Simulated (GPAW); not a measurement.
# TiPd (Pmmm) in GPAW: single point with PBE

Aim: the single point of TiPd with PBE.

All numbers are computed with GPAW 26.7.0; they aren't measurements. Logs are shortened: lines on timing, memory, paths and dates and some standing lists are left out, and cuts for length are marked. The log counts tension as positive stress, the text compression.

## (1) The cell of the first run

It takes space group Pmmm (No. 47, orthorhombic). Conventional cell: a = 2.815 Å, b = 2.927 Å, c = 3.866 Å, α = 90.00°, β = 90.00°, γ = 90.00°. Pd (site symmetry mmm) has 8 Ti at 2.80 Å and 4 Pd at 2.81 to 2.93 Å as nearest neighbours. Around Ti (site symmetry mmm) lie 8 Pd at 2.80 Å and 4 Ti at 2.81 to 2.93 Å.

The cell comes from a database or a generator and needn't be the stable form of this composition.

## (2) Single point, PBE (strain = 0.04)

Contents of run.py:

```python
from ase.dft.bandgap import bandgap
from ase.io import read, write
from ase.units import GPa
from gpaw import GPAW, PW

atoms = read('TiPd.xyz')

calc = GPAW(mode=PW(600),
            xc='PBE',
            kpts={'size': (9, 9, 7), 'gamma': True},
            occupations={'name': 'fermi-dirac', 'width': 0.05},
            nbands=27,
            convergence={'density': 1e-05, 'energy': 1e-05},
            maxiter=150,
            txt='gpaw.txt')
atoms.calc = calc
energy = atoms.get_potential_energy()
forces = atoms.get_forces()
stress = atoms.get_stress()
calc.write('gs.gpw')
write('result.traj', atoms)
print(f'Energy: {energy:.6f} eV')
print('Forces (eV/A):')
print(forces.round(4))
print('Stress (GPa):', (stress / GPa).round(3))
print('Fermi level:', round(calc.get_fermi_level(), 4), 'eV')
print(f'Gap: {bandgap(calc)[0]:.4f} eV, direct: {bandgap(calc, direct=True)[0]:.4f} eV')
```

Contents of TiPd.xyz:

```xyz
2
Lattice="2.9272974016 0.0000000000 0.0000000000 0.0000000000 2.8147090400 0.0000000000 0.0000000000 0.0000000000 3.8657642400" Properties=species:S:1:pos:R:3 pbc="T T T"
Pd     1.4636487008      1.4073545200      1.9328821200
Ti     0.0000000000      0.0000000000      0.0000000000
```

Potentials or basis: GPAW PAW data sets (gpaw-data 1.2.1), pw.

Launch:

```console
> OMP_NUM_THREADS=1 python run.py
```

gpaw.txt:

```text
__  _  _
 | _ |_)|_||  |
 |__||  | ||/\| - 26.7.0

Input parameters:
  mode=PW(ecut=600.0),
  convergence={'density': 1e-05, 'energy': 1e-05},
  kpts=MonkhorstPack(size=(9, 9, 7), gamma=True),
  maxiter=150,
  nbands=27,
  occupations=Occupations(name='fermi-dirac', width=0.05),
  xc=XC(name='PBE')

Diagonalizing LCAO Hamiltonian
Converting LCAO to pw mode
   .------.
  /|      |
 * |      |
 | | Pd   |
 | |      |
 | .------.
 |/      /
 Ti-----*

Atoms  # Å, Bohr magnetons
|   | symbol |        x |        y |        z |    initial magnetic moments |
|---|--------|----------|----------|----------|-----------------------------|
| 0 |     Pd | 1.463649 | 1.407355 | 1.932882 | ( 0.0000,  0.0000,  0.0000) |
| 1 |     Ti | 0.000000 | 0.000000 | 0.000000 | ( 0.0000,  0.0000,  0.0000) |

Unit cell  # Å
| periodic |        x |        y |        z |  lengths |    angles |
|----------|----------|----------|----------|----------|-----------|
|      yes | 2.927297 | 0.000000 | 0.000000 | 2.927297 | 90.000000 |
|      yes | 0.000000 | 2.814709 | 0.000000 | 2.814709 | 90.000000 |
|      yes | 0.000000 | 0.000000 | 3.865764 | 3.865764 | 90.000000 |

Number of symmetries: 8
Symmetry operations  # r_c * U_cc + t_c -> r_c
|   | kind |            matrix            |
|---|------|------------------------------|
| 0 |  E   |  1, 0, 0,  0, 1, 0,  0, 0, 1 |
| 1 |  σ   |  1, 0, 0,  0, 1, 0,  0, 0,-1 |
| 2 |  σ   |  1, 0, 0,  0,-1, 0,  0, 0, 1 |
| 3 |  C2  |  1, 0, 0,  0,-1, 0,  0, 0,-1 |
| 4 |  σ   | -1, 0, 0,  0, 1, 0,  0, 0, 1 |
| 5 |  C2  | -1, 0, 0,  0, 1, 0,  0, 0,-1 |
| 6 |  C2  | -1, 0, 0,  0,-1, 0,  0, 0, 1 |
| 7 |  i   | -1, 0, 0,  0,-1, 0,  0, 0,-1 |

BZ-sampling:
  Number of BZ points: 567
  Number of IBZ points: 100

  Monkhorst-Pack size: [9, 9, 7]
  Monkhorst-Pack shift: [0, 0, 0]

K-points  # in reciprocal-cell coordinates
|     |                                coordinates |     weight |
|-----|--------------------------------------------|------------|
|   0 | (  0.00000000,   0.00000000,   0.00000000) | 0.00176367 |
|   1 | (  0.00000000,   0.00000000,   0.14285714) | 0.00352734 |
|   2 | (  0.00000000,   0.00000000,   0.28571429) | 0.00352734 |
|   3 | (  0.00000000,   0.00000000,   0.42857143) | 0.00352734 |
|   4 | (  0.00000000,   0.11111111,   0.00000000) | 0.00352734 |
|   5 | (  0.00000000,   0.11111111,   0.14285714) | 0.00705467 |
|   6 | (  0.00000000,   0.11111111,   0.28571429) | 0.00705467 |
|   7 | (  0.00000000,   0.11111111,   0.42857143) | 0.00705467 |
|   8 | (  0.00000000,   0.22222222,   0.00000000) | 0.00352734 |
|   9 | (  0.00000000,   0.22222222,   0.14285714) | 0.00705467 |
| ... |                                            |            |
|  99 | (  0.44444444,   0.44444444,   0.42857143) | 0.01410935 |

Plane wave coefficients: 1079
Cutoff: 600.0 eV

Spin-components: 1 (collinear spins)
Bands:           27
Projectors:      12
Spin-degeneracy: 2
Datatype:        complex128

Parallelization:
  kpt:    1
  domain: 1
  band:   1

Density:
  Valence electrons: 28.0
  Components: 1
  Grid points: [18 16 24]
  Charge: 0.0  # |e|

Potential:
  Grid points: [18 16 24]

species:
  Pd:
    name:    Palladium
    Z:       46.0
    valence: 16
    core:    30
    charge:  0.0  # [|e|]
    compensation charges:
      type: gauss
      rc: 0.38  # [Å]
      lmax: 2
    cutoffs:
      filter: 2.38  # [Å]
      core: 2.28  # [Å]
    projectors
    | kind |    occ | energy [eV] | rcut [Å] |
    |------|--------|-------------|----------|
    |   5s |  0.000 |      -3.315 |    1.228 |
    |   4p |  6.000 |     -51.209 |    1.360 |
    |   5p |  0.000 |      -0.314 |    1.360 |
    |   4d | 10.000 |      -4.047 |    1.228 |
    |    s |        |      23.896 |    1.228 |
    |    d |        |      23.165 |    1.228 |

    Using partial waves for Pd as LCAO basis

  Ti:
    name:    Titanium
    Z:       22.0
    valence: 12
    core:    10
    charge:  0.0  # [|e|]
    compensation charges:
      type: gauss
      rc: 0.38  # [Å]
      lmax: 2
    cutoffs:
      filter: 2.23  # [Å]
      core: 1.02  # [Å]
    projectors
    | kind |    occ | energy [eV] | rcut [Å] |
    |------|--------|-------------|----------|
    |   3s |  2.000 |     -62.623 |    1.270 |
    |   4s |  2.000 |      -4.466 |    1.270 |
    |   3p |  6.000 |     -38.862 |    1.058 |
    |   4p |  0.000 |      -1.466 |    1.058 |
    |   3d |  2.000 |      -4.258 |    1.058 |
    |    d |        |      22.953 |    1.058 |

    Using partial waves for Ti as LCAO basis

Reference energy: -160451.505000  # eV

eigensolver:
  PPCG
  Converge bands: occupied
  niter=2

density mixing:
  MSR1-Mixer
  Pratt-step length: 0.05
  Maximum mixing coefficient: 0.75
  Old densities: 10
  SVD Regularization: 0.005
  Good broyden scale: 1.0
  Trust region scale: 1.0
  Backstep threshold: 4.0
  History deletion threshold: 6.0
  Fourier metric: weight=20.0, sigma=0.015

occupation numbers:
  Fermi-Dirac:
    width: 0.0500  # eV

poisson solver:
  ecut: 4800.0  # eV

xc functional:
  name: PBE with 2 nearest neighbor stencil

convergence criteria:
- Maximum integral of absolute [dens]ity change: 1e-05 electrons / valence electron
- Maximum [total energy] change in last 3 cyles: 1e-05 eV / valence electron
- Maximum integral of absolute [eigenst]ate change: 4e-08 eV^2 / valence electron
maximum number of iterations: 150

SCF iterations
|iter     | |      energy | eigst |  dens |
|---------|-|-------------|-------|-------|
|iter:   1| |  -17.920154 | +0.12 |       |
|iter:   2| |  -13.300528 | -1.44 | -0.64 |
|iter:   3| |  -12.227284 | -1.86 | -1.00 |
|iter:   4| |  -11.698546 | -1.57 | -1.20 |
|iter:   5| |  -11.636129 | -2.87 | -1.68 |
|iter:   6| |  -11.609350 | -3.17 | -1.89 |
|iter:   7| |  -11.608784 | -3.83 | -2.21 |
|iter:   8| |  -11.604024 | -4.24 | -2.33 |
|iter:   9| |  -11.603780 | -5.63 | -2.90 |
|iter:  10| |  -11.603694 | -5.80 | -3.18 |
|iter:  11| |  -11.603694c| -7.34 | -4.06 |
|iter:  12| |  -11.603694c| -7.69c| -4.72 |
|iter:  13| |  -11.603694c| -8.49c| -5.56c|

Converged in 13 steps
Energy contributions relative to reference atoms: (reference = -160451.505000)

Energy contributions:
  Kinetic:          -3.420808
  Coulomb:          -2.746695
  Zero:             -0.061145
  External:          0.000000
  Xc:               -5.365601
  Entropy:          -0.018889
  Spinorbit:         0.000000
  ----------------------------
  Free energy:     -11.613139
  Extrapolated:    -11.603694

dipole moment: (-9.319468, -8.961027, -12.307211)  # |e|*Ang

Fermi level: 9.503
Eigenvalues  # (at kpt = [0.000, 0.000, 0.000])
| band index |      eig [eV] | occ [0-2] |
|------------|---------------|-----------|
|          0 |       -47.638 |     2.000 |
|        ... |               |           |
|          6 |       -23.565 |     2.000 |
|          7 |         2.402 |     2.000 |
|          8 |         4.402 |     2.000 |
|          9 |         4.584 |     2.000 |
|         10 |         6.521 |     2.000 |
|         11 |         6.814 |     2.000 |
[... 8 lines left out ...]
|         20 |        20.431 |     0.000 |
|         21 |        21.780 |     0.000 |
|        ... |               |           |
|         26 |        30.349 |     0.000 |

No gap
No difference between direct/indirect transitions

Forces  # eV/Ang
|       x |       y |       z |
|---------|---------|---------|
| 0.00000 | 0.00000 | 0.00000 |  # Pd   0
| 0.00000 | 0.00000 | 0.00000 |  # Ti   1

Stress tensor  # eV/Ang^3
|        x |        y |        z |
|----------|----------|----------|
| 0.032032 | 0.000000 | 0.000000 |
| 0.000000 | 0.005151 | 0.000000 |
| 0.000000 | 0.000000 | 0.016386 |

# Writing to gs.gpw (mode='')
```

Wall time 53 s (1 thread of Arm Neoverse V2, shared host); peak memory 0.2 GiB.

Results:

| Property | Result |
| --- | --- |
| Free energy | -11.6131 eV |
| Pressure | -2.9 GPa |
| Band gap on the k mesh | none (metal or under the smearing width) |

Caveat: the density grid can change from cell to cell, which puts small steps into energies and stress.
